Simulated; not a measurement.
Molecular dynamics of Li2ZrO3

Input file:

```yaml
accuracy: low
crystal:
  lattice:
    - [2.79175, -4.661209, 0.0]
    - [2.79175, 4.661209, 0.0]
    - [-2.138705, 0.0, 5.163801]
  atoms:
    - { symbol: Li, position: [0.02068275, 0.63024296, 0.17653452] }
    - { symbol: Li, position: [0.56686162, 0.27996982, 0.79351] }
    - { symbol: Li, position: [0.33631059, 0.36002296, 0.1099743] }
    - { symbol: Li, position: [0.13645438, 0.49163275, 0.65569892] }
    - { symbol: Zr, position: [0.74197563, 0.04140756, 0.26123287] }
    - { symbol: Zr, position: [-0.10700454, 0.85685821, 0.67520489] }
    - { symbol: O, position: [-0.22588194, 0.44708749, 0.49982999] }
    - { symbol: O, position: [0.29980394, -0.0436416, -0.1312871] }
    - { symbol: O, position: [0.51498642, 0.85506954, 0.5102719] }
    - { symbol: O, position: [-0.07043, 0.28938989, 0.05078121] }
    - { symbol: O, position: [0.07025798, 0.11679836, 0.47876664] }
    - { symbol: O, position: [0.65527443, 0.66826587, 0.98813559] }
basis:
  ecutwfc: 420.0
kpoints:
  mp_grid: { grid: [2, 2, 2] }
hamiltonian:
  xc: pbe
scf:
  occupations: { method: fermi_dirac, width: 0.24 }
  lower_state_search: "off"
md:
  timestep: 1.5
  n_steps: 300
  ensemble: nvt_langevin
  temperature: 1680.0
  initial_velocities: maxwell_boltzmann
  seed: 587741
  friction: 0.005
```

Run as:

```bash
$ dft run input.yaml --threads 1 --pin off --max-ram 3072MiB --backend cpu --events-out ev --progress --plain --runs-dir out
```

It goes on from the last frame of an earlier run, with new velocities.

Output, in part (step lines):

```
md step     0: t =     0.00 fs  T =  1540.0 K  F+E_penalty+E_count = -12604.40269579 eV  E_kin = 2.388725 eV  (9 SCF iters)
md step     1: t =     1.50 fs  T =  1473.8 K  F+E_penalty+E_count = -12604.35931018 eV  E_kin = 2.286049 eV  (9 SCF iters)
md step     2: t =     3.00 fs  T =  1584.9 K  F+E_penalty+E_count = -12604.39503473 eV  E_kin = 2.458316 eV  (10 SCF iters)
md step     3: t =     4.50 fs  T =  1569.6 K  F+E_penalty+E_count = -12604.47729007 eV  E_kin = 2.434643 eV  (9 SCF iters)
md step     4: t =     6.00 fs  T =  1646.0 K  F+E_penalty+E_count = -12604.57426018 eV  E_kin = 2.553108 eV  (10 SCF iters)
md step     5: t =     7.50 fs  T =  1623.7 K  F+E_penalty+E_count = -12604.64292766 eV  E_kin = 2.518490 eV  (7 SCF iters)
md step     6: t =     9.00 fs  T =  1532.6 K  F+E_penalty+E_count = -12604.67324635 eV  E_kin = 2.377187 eV  (7 SCF iters)
md step     7: t =    10.50 fs  T =  1464.2 K  F+E_penalty+E_count = -12604.68267463 eV  E_kin = 2.271217 eV  (7 SCF iters)
[... lines left out ...]
md step   298: t =   447.00 fs  T =  1163.0 K  F+E_penalty+E_count = -12606.68527079 eV  E_kin = 1.803920 eV  (5 SCF iters)
md step   299: t =   448.50 fs  T =  1108.4 K  F+E_penalty+E_count = -12606.65954257 eV  E_kin = 1.719186 eV  (5 SCF iters)
md step   300: t =   450.00 fs  T =  1147.9 K  F+E_penalty+E_count = -12606.64772244 eV  E_kin = 1.780518 eV  (7 SCF iters)
```

The steps, from the saved trajectory:

```tsv
time (fs)	T (K)	potential energy less start (eV)
0.0	1540	0.000
15.0	1418	-0.294
30.0	2438	-2.133
45.0	2424	-2.396
60.0	2327	-1.977
75.0	1668	-1.065
90.0	1721	-0.757
105.0	2453	-1.437
120.0	2216	-1.253
135.0	2400	-1.592
150.0	2243	-1.747
165.0	1715	-0.451
180.0	2081	-1.636
195.0	2031	-1.889
210.0	1775	-1.839
225.0	1707	-1.132
240.0	1912	-1.777
255.0	1827	-1.744
270.0	1867	-1.812
285.0	2082	-2.050
300.0	1232	-1.041
315.0	1876	-2.096
330.0	2124	-2.735
345.0	2019	-2.564
360.0	1184	-1.140
375.0	1219	-1.467
390.0	1664	-2.574
405.0	1611	-2.862
420.0	1359	-2.777
435.0	1031	-2.420
450.0	1148	-2.245
```

All steps were run. A run of 0.45 ps of so small a system gives no equilibrium averages. Limits of this set-up: coarse k mesh, low accuracy level.

Mean squared displacements from the first frame to the last, about the centre of mass: Li 0.40 Å², Zr 0.09 Å², O 0.23 Å².

Last frame:

```xyz
12
Lattice="2.7917 -4.6612 0.0000 2.7917 4.6612 0.0000 -2.1387 0.0000 5.1638" Properties=species:S:1:pos:R:3
Li 1.764 3.535 0.480
Li 0.813 -1.315 3.646
Li 1.557 -0.002 0.525
Li 0.925 1.758 3.064
Zr 1.395 -2.627 0.681
Zr 0.664 5.097 3.218
O -0.458 3.291 1.868
O 0.478 -1.278 -0.777
O 2.613 1.778 1.616
O 0.705 1.751 -0.532
O -0.700 0.483 1.921
O 1.525 0.312 4.201
```

Time of the run: 3.8 min on 1 thread of AMD EPYC 9R45 96-Core Processor (Zen 5) (shared host), peak memory 0.51 GiB.
